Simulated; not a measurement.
# C₆H₁₂HfO₃Si: a spread of methods and bases, part 2 of 2

Gaussian basis; the settings change from run to run. The steps go on from the part before.

## Step 6: PBEsol/def2-mTZVPP

Set apart from the defaults: high accuracy.

in.yaml

```yaml
crystal:
  periodic: [false, false, false]
  atoms:
    - {symbol: C, position_ang: [0.492693, 2.265249, -2.338035]}
    - {symbol: O, position_ang: [-0.229963, 1.763958, -1.270750]}
    - {symbol: Hf, position_ang: [-0.937882, 0.614264, 0.099851]}
    - {symbol: O, position_ang: [-0.466415, 1.537111, 1.746402]}
    - {symbol: O, position_ang: [-2.892406, 0.711103, -0.058861]}
    - {symbol: C, position_ang: [-1.348630, -1.896164, -0.111556]}
    - {symbol: C, position_ang: [-0.507284, -1.539200, -1.187588]}
    - {symbol: C, position_ang: [0.737176, -1.146571, -0.652841]}
    - {symbol: C, position_ang: [0.677872, -1.237619, 0.760978]}
    - {symbol: Si, position_ang: [2.036228, -0.844721, 1.959066]}
    - {symbol: C, position_ang: [-0.630019, -1.704713, 1.081234]}
    - {symbol: H, position_ang: [1.104318, 1.483931, -2.808341]}
    - {symbol: H, position_ang: [-0.178269, 2.673830, -3.102551]}
    - {symbol: H, position_ang: [1.162627, 3.068252, -2.009564]}
    - {symbol: H, position_ang: [-0.143306, 1.467224, 2.639758]}
    - {symbol: H, position_ang: [-3.534631, 1.416769, -0.070363]}
    - {symbol: H, position_ang: [-2.381375, -2.201709, -0.189242]}
    - {symbol: H, position_ang: [-0.774248, -1.553133, -2.234877]}
    - {symbol: H, position_ang: [1.586484, -0.799834, -1.225244]}
    - {symbol: H, position_ang: [1.453153, -0.384156, 3.248638]}
    - {symbol: H, position_ang: [2.913389, 0.218986, 1.404779]}
    - {symbol: H, position_ang: [2.871753, -2.043377, 2.239337]}
    - {symbol: H, position_ang: [-1.011254, -1.869533, 2.079770]}
basis:
  gaussian: {orbitals: def2-mTZVPP}
hamiltonian: {xc: {name: PBEsol}}
accuracy: high
output: {forces: true}
```

Started as:

```
$ dft run in.yaml --threads 4 --pin off --events-out ev --progress --plain --max-ram 63488MiB --backend cpu
```

The log of the run (excerpt; [...] marks lines left out):

```text
Functional definition: PBEsol
  name "PBEsol"
  cite "Perdew et al., Phys. Rev. Lett. 100, 136406 (2008) doi:10.1103/PhysRevLett.100.136406"
  cite "Perdew, Burke & Ernzerhof, Phys. Rev. Lett. 77, 3865 (1996) doi:10.1103/PhysRevLett.77.3865"
  parent pbesol
[...]
6651 factors; integrals over basis functions are off by at most 3.2e-7 eV
[...]
mean field -21669.42076958 eV, -796.3365252209 hartree, gradient 4.5e-8 eV, S^2 0.000000; 0 other end points of the search recorded, 0 dependent functions left out
[...]
reference -21669.42077627 eV, -796.3365254671 hartree; 49, 49 occupied and 260, 260 virtual orbitals, 6651 factors
Total energy: -21669.42077627 eV, -796.3365254671 hartree
Atom 0 at     0.492693     2.265249    -2.338035 Å, force    -0.043381    -0.097974     0.084549 eV/Å
Atom 1 at    -0.229963     1.763958    -1.270750 Å, force    -0.115341     0.120155     0.106294 eV/Å
[...]
Atom 13 at     1.162627     3.068252    -2.009564 Å, force     0.230860     0.278264     0.102961 eV/Å
Atom 14 at    -0.143306     1.467224     2.639758 Å, force     0.261481    -0.135858     0.662087 eV/Å
Atom 15 at    -3.534631     1.416769    -0.070363 Å, force    -0.427756     0.534664    -0.004879 eV/Å
Atom 16 at    -2.381375    -2.201709    -0.189242 Å, force    -0.384391    -0.118305    -0.027486 eV/Å
Atom 17 at    -0.774248    -1.553133    -2.234877 Å, force    -0.092982    -0.011407    -0.382280 eV/Å
Atom 18 at     1.586484    -0.799834    -1.225244 Å, force     0.314823     0.125516    -0.213225 eV/Å
Atom 19 at     1.453153    -0.384156     3.248638 Å, force    -0.079402     0.070133     0.185799 eV/Å
Atom 20 at     2.913389     0.218986     1.404779 Å, force     0.128433     0.145652    -0.067132 eV/Å
Atom 21 at     2.871753    -2.043377     2.239337 Å, force     0.119674    -0.167192     0.048234 eV/Å
Atom 22 at    -1.011254    -1.869533     2.079770 Å, force    -0.133692    -0.066653     0.363795 eV/Å
Dipole moment:     0.039682     0.032541    -0.137449 e Å
```

It took 36 s on 4 threads, shared host; peak memory 3.5 GiB.

Largest force 0.725 eV/Å, dipole 0.70 D.

## Step 7: RPBE/def2-mTZVPP

Set apart from the defaults: D3(BJ) with three-body dispersion.

in.yaml: that of step 6 with these lines changed.

```diff
@@ -28,4 +28,2 @@
   gaussian: {orbitals: def2-mTZVPP}
-hamiltonian: {xc: {name: PBEsol}}
-accuracy: high
-output: {forces: true}
+hamiltonian: {xc: {name: RPBE}, dispersion: d3bjatm}
```

The command is unchanged.

The log of the run:

```text
Functional definition: RPBE
  name "RPBE"
  cite "Hammer, Hansen & Nørskov, Phys. Rev. B 59, 7413 (1999) doi:10.1103/PhysRevB.59.7413"
  cite "Perdew, Burke & Ernzerhof, Phys. Rev. Lett. 77, 3865 (1996) doi:10.1103/PhysRevLett.77.3865"
  parameter kappa = 0.804
  parameter beta = 0.06672455060314922
  exchange = rpbe_x(kappa = kappa, mu = beta*pi^2/3)
  correlation = pbe_c(beta = beta)
2825 factors; their error is unknown
mean field evaluation 1: about -21718.7108 eV, gradient 1.3e2 eV
mean field evaluation 2: about -21513.2065 eV, gradient 3.1e2 eV
mean field evaluation 4: about -21750.4016 eV, gradient 3.9e1 eV
mean field evaluation 8: about -21753.4930 eV, gradient 7.0e-1 eV
mean field evaluation 16: about -21753.4389 eV, gradient 7.6e-3 eV
mean field -21753.43889533 eV, -799.4241343928 hartree, gradient 4.1e-5 eV, S^2 0.000000; 0 other end points of the search recorded, 0 dependent functions left out
reference -21753.43895974 eV, -799.4241367599 hartree; 49, 49 occupied and 260, 260 virtual orbitals, 2825 factors
Total energy: -21757.21825006 eV, -799.5630231173 hartree
```

Wall time 5.5 s (4 threads, shared host).

## Step 8: B3LYP5/def2-TZVP

Options: charge +1, multiplicity 2, the search for lower states set to full.

in.yaml: that of step 7 with these lines changed.

```diff
@@ -27,3 +27,7 @@
 basis:
-  gaussian: {orbitals: def2-mTZVPP}
-hamiltonian: {xc: {name: RPBE}, dispersion: d3bjatm}
+  gaussian: {orbitals: def2-TZVP}
+total_charge: 1
+magnetization: {spin_polarized: true, initial_magnetization: 1}
+hamiltonian: {xc: {name: B3LYP5}}
+scf: {lower_state_search: full}
+output: {forces: true}
```

Started as:

```
$ dft run in.yaml --threads 4 --pin off --events-out ev --progress --plain --max-ram 63488MiB --backend cuda --devices 0, --max-vram 37GiB
```

The log of the run (excerpt; [...] marks lines left out):

```text
Functional definition: B3LYP5
  name "B3LYP5"
  cite "Stephens, Devlin, Chabalowski & Frisch, J. Phys. Chem. 98, 11623 (1994) doi:10.1021/j100096a001"
  cite "Becke, Phys. Rev. A 38, 3098 (1988) doi:10.1103/PhysRevA.38.3098"
  cite "Lee, Yang & Parr, Phys. Rev. B 37, 785 (1988) doi:10.1103/PhysRevB.37.785"
  cite "Vosko, Wilk & Nusair, Can. J. Phys. 58, 1200 (1980) doi:10.1139/p80-159"
[...]
2695 factors; their error is unknown
[...]
mean field -21736.90396620 eV, -798.8164869553 hartree, gradient 9.7e-6 eV, S^2 0.760873; 17 other end points of the search recorded, 0 dependent functions left out
[...]
reference -21736.90435450 eV, -798.8165012249 hartree; 49, 48 occupied and 379, 380 virtual orbitals, 2695 factors
Total energy: -21736.90435450 eV, -798.8165012249 hartree
Atom 0 at     0.492693     2.265249    -2.338035 Å, force     0.302591     0.739916    -0.702856 eV/Å
[...]
Atom 13 at     1.162627     3.068252    -2.009564 Å, force    -0.025805    -0.091718     0.028131 eV/Å
Atom 14 at    -0.143306     1.467224     2.639758 Å, force     0.036843     0.151797     0.336729 eV/Å
Atom 15 at    -3.534631     1.416769    -0.070363 Å, force    -0.518959     0.160556    -0.003233 eV/Å
Atom 16 at    -2.381375    -2.201709    -0.189242 Å, force     0.012042    -0.156233    -0.024103 eV/Å
Atom 17 at    -0.774248    -1.553133    -2.234877 Å, force     0.021337    -0.041925     0.046200 eV/Å
Atom 18 at     1.586484    -0.799834    -1.225244 Å, force     0.017449    -0.121245    -0.014569 eV/Å
Atom 19 at     1.453153    -0.384156     3.248638 Å, force    -0.087917    -0.098709    -0.224298 eV/Å
Atom 20 at     2.913389     0.218986     1.404779 Å, force    -0.196027    -0.105309    -0.115561 eV/Å
Atom 21 at     2.871753    -2.043377     2.239337 Å, force    -0.182872    -0.009962    -0.190784 eV/Å
Atom 22 at    -1.011254    -1.869533     2.079770 Å, force     0.034887    -0.026257    -0.041684 eV/Å
Dipole moment:     0.243014    -0.693522    -0.211447 e Å
```

Run time: 70 s. Hardware: 1 × H100 (card shared with other runs) with 4 threads, shared host.

Largest force 2.368 eV/Å, ⟨S²⟩ 0.761.

## Step 9: wB97X/def2-TZVP

This run has coordinates scaled by 1.25, relativity set to none, the search for lower states set to off.

in.yaml

```yaml
crystal:
  periodic: [false, false, false]
  atoms:
    - {symbol: C, position_ang: [0.615867, 2.831561, -2.922543]}
    - {symbol: O, position_ang: [-0.287453, 2.204947, -1.588438]}
    - {symbol: Hf, position_ang: [-1.172352, 0.767830, 0.124813]}
    - {symbol: O, position_ang: [-0.583019, 1.921389, 2.183003]}
    - {symbol: O, position_ang: [-3.615507, 0.888879, -0.073576]}
    - {symbol: C, position_ang: [-1.685787, -2.370205, -0.139445]}
    - {symbol: C, position_ang: [-0.634106, -1.924000, -1.484485]}
    - {symbol: C, position_ang: [0.921470, -1.433213, -0.816052]}
    - {symbol: C, position_ang: [0.847340, -1.547024, 0.951222]}
    - {symbol: Si, position_ang: [2.545285, -1.055901, 2.448832]}
    - {symbol: C, position_ang: [-0.787523, -2.130892, 1.351543]}
    - {symbol: H, position_ang: [1.380397, 1.854914, -3.510426]}
    - {symbol: H, position_ang: [-0.222836, 3.342288, -3.878189]}
    - {symbol: H, position_ang: [1.453283, 3.835316, -2.511955]}
    - {symbol: H, position_ang: [-0.179133, 1.834029, 3.299698]}
    - {symbol: H, position_ang: [-4.418289, 1.770961, -0.087953]}
    - {symbol: H, position_ang: [-2.976719, -2.752136, -0.236553]}
    - {symbol: H, position_ang: [-0.967810, -1.941416, -2.793597]}
    - {symbol: H, position_ang: [1.983105, -0.999792, -1.531555]}
    - {symbol: H, position_ang: [1.816441, -0.480195, 4.060798]}
    - {symbol: H, position_ang: [3.641736, 0.273733, 1.755974]}
    - {symbol: H, position_ang: [3.589692, -2.554222, 2.799171]}
    - {symbol: H, position_ang: [-1.264067, -2.336916, 2.599713]}
basis:
  gaussian: {orbitals: def2-TZVP}
hamiltonian: {xc: {name: wB97X}, pseudopotentials: {relativity: none}}
scf: {lower_state_search: off}
output: {forces: true}
```

Same command.

The log of the run (excerpt; [...] marks lines left out):

```text
Functional definition: wB97X
  name "wB97X"
  cite "Chai & Head-Gordon, J. Chem. Phys. 128, 084106 (2008) doi:10.1063/1.2834918"
  cite "Becke, J. Chem. Phys. 107, 8554 (1997) doi:10.1063/1.475007"
[...]
  # The coefficients of nought are those of the uniform gas.
[...]
      + exact_x_lr(omega)
[...]
      + integral(e_c_pw_opposite_spin*poly(b97_u_opposite, 1, cos1, cos2, cos3, cos4))
[...]
2671 factors; their error is unknown
699 factors; integrals over basis functions are off by at most 1.8e-5 eV
[...]
mean field -21723.23952759 eV, -798.3143280982 hartree, gradient 6.3e-6 eV, S^2 0.000000; 0 other end points of the search recorded, 0 dependent functions left out
[...]
reference -21723.23946284 eV, -798.3143257188 hartree; 49, 49 occupied and 379, 379 virtual orbitals, 2671 factors
Total energy: -21723.23946284 eV, -798.3143257188 hartree
[...]
Atom 15 at    -4.418289     1.770961    -0.087953 Å, force     4.521593    -4.136615     0.130741 eV/Å
Atom 16 at    -2.976719    -2.752136    -0.236553 Å, force     4.709955     1.453825     0.352487 eV/Å
Atom 17 at    -0.967810    -1.941416    -2.793597 Å, force     1.210924     0.076486     4.800468 eV/Å
Atom 18 at     1.983105    -0.999792    -1.531555 Å, force    -3.897618    -1.537920     2.603200 eV/Å
Atom 19 at     1.816441    -0.480195     4.060798 Å, force     1.215662    -1.053730    -2.987031 eV/Å
Atom 20 at     3.641736     0.273733     1.755974 Å, force    -2.084725    -2.434972     1.176118 eV/Å
Atom 21 at     3.589692    -2.554222     2.799171 Å, force    -1.977470     2.667199    -0.720965 eV/Å
Atom 22 at    -1.264067    -2.336916     2.599713 Å, force     1.720905     0.762042    -4.560914 eV/Å
Dipole moment:     0.447073    -0.337263    -0.096433 e Å
Checks for a lower state left out: stability, starts, cluster_reference, orbital_swaps, neighbouring_geometries, increment
```

Run time: 11 s. Hardware: 1 × H100 (card shared with other runs) with 4 threads, shared host.

Largest force 6.216 eV/Å, dipole 2.73 D.

## Step 10: All runs side by side

```csv
level,charge,multiplicity,geometry,functions,energy (eV),time
PBE0/def2-SVPD,0,3,relaxed,344,-21715.665,7.5 s
SPW92/def2-mTZVP,0,1,shaken,280,-21614.011,7.5 s
B3LYP/x2c-TZVPPall,0,1,relaxed,586,-430837.135,24 s
B97M-V/def2-SVPD,1,2,relaxed,344,-21725.314,93 s
PBEsol/def2-mTZVPP,0,1,relaxed,309,-21669.421,36 s
RPBE/def2-mTZVPP,0,1,relaxed,309,-21757.218,5.5 s
B3LYP5/def2-TZVP,1,2,relaxed,428,-21736.904,70 s
wB97X/def2-TZVP,0,1,scaled,428,-21723.239,11 s
```

## Step 11: Results

The summary covers parts 1 to 2.

| quantity | value |
| --- | --- |
| runs | 8 |
| quickest | RPBE/def2-mTZVPP, 5.5 s |
| slowest | B97M-V/def2-SVPD, 93 s |
| spread of total energies, same state and geometry | 409167.7 eV |
| dipole, same state and geometry | 0.69 to 0.70 D |

**Reading.** B97M-V/def2-SVPD took 17 times as long as RPBE/def2-mTZVPP. The jobs differ in tasks and options as well as level. The totals spread over 409168 eV; they can't be compared across methods or bases. Some of these runs are scalar-relativistic and others not, which shifts the totals of all-electron atoms past neon by eV; core potentials, where a basis has them, take the core out of the total altogether. At the PBE0-D4/def2-TZVP geometry and in the same state, runs without warnings or point charges leave forces up to 0.72 eV/Å (PBEsol/def2-mTZVPP), against 6.2 eV/Å where the atoms were moved.

Hardware for the timed runs behind this: 4 threads (processor not recorded), plus one NVIDIA H100 GPU for 5 of the runs. Some GPUs were shared with other jobs. The program was a development build.
